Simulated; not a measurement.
# Ta5O: from a guess to a relaxed structure, part 4 of 4

Aim: relax a trial structure of Ta5O and see where it ends.

DFT PBE, scalar-relativistic, plane waves, PAW. The steps go on from the part before.

## (7) A further run, with the input changed

Contents of input.yaml:

```yaml
crystal:
  lattice:
    - [2.77844744, 0.0, 0.0]
    - [0.0, 2.77844744, 0.0]
    - [0.0, 0.0, 12.5393097446]
  atoms:
    - { symbol: Ta, position: [0.5, 0.5, 0.3070430515], spin: 2.0 }
    - { symbol: Ta, position: [0.5, 0.5, 0.6929569485] }
    - { symbol: Ta, position: [0.0, 0.0, 0.1216873788] }
    - { symbol: Ta, position: [0.0, 0.0, 0.8783126212] }
    - { symbol: Ta, position: [0.0, 0.0, 0.5] }
    - { symbol: O, position: [0.5, 0.5, 0.0] }
basis:
  ecutwfc: 420
kpoints:
  mp_grid: { grid: [14, 14, 4] }
hamiltonian:
  xc: pbe
scf:
  occupations: { method: gaussian, width: 0.1 }
  max_iter: 60
output:
  forces: true
  eigenvalues: true
  stress: true
```

On the command line:

```
> dft run input.yaml --threads 1 --pin off --max-ram 2560MiB --backend cpu --events-out ev --progress --plain --runs-dir out
```

What it wrote:

```text
Error: inconsistent input (magnetization.spin_polarized): false but per-atom `spin:`, `per_species`, `initial_magnetization`, `magnetic_field`, or `spin_locking` is set
```

It took 0.12 s on 1 thread of AMD EPYC (Zen 3), shared host; peak memory 0.037 GiB.

## (8) Diagnosis

Nothing was computed: the input was turned down at the start. Its message: «inconsistent input (magnetization.spin_polarized): false but per-atom `spin:`, `per_species`, `initial_magnetization`, `magnetic_field`, or `spin_locking` is set»

Moments need two spin channels, and the input asks for one.

What to do: make the spin settings agree.

## (9) What came out

What follows sums up all 4 parts. Changes of volume or cell count from the first structure of part 1.

```
                                                              quantity                                                                       value
                                symmetry at the end (tolerance 0.05 Å)                                                space group P4/mmm (No. 123)
                                                     conventional cell  a = 2.778 Å, b = 2.778 Å, c = 12.539 Å, α = 90.00°, β = 90.00°, γ = 90.00°
                                                                volume                                                               16.13 Å³/atom
energy over the elements (uncorrected; H, N, O, F and Cl as molecules)                                                               -0.22 eV/atom
                                                       gap on the mesh                                                                none (metal)
```

What this shows: The space group P4/mmm (No. 123) is kept, and the volume per atom shrinks by 1.7 % from the first guess. It lies below the elements, which doesn't yet make it stable: competing phases were not computed in this session. No finished test with a distortion of lower symmetry is shown, so the end may be a saddle point. Spin-orbit coupling is left out for Ta. A spin-polarised run here lost its starting moments, which speaks against magnetism, though one start doesn't rule it out. Other magnetic orders were not searched.
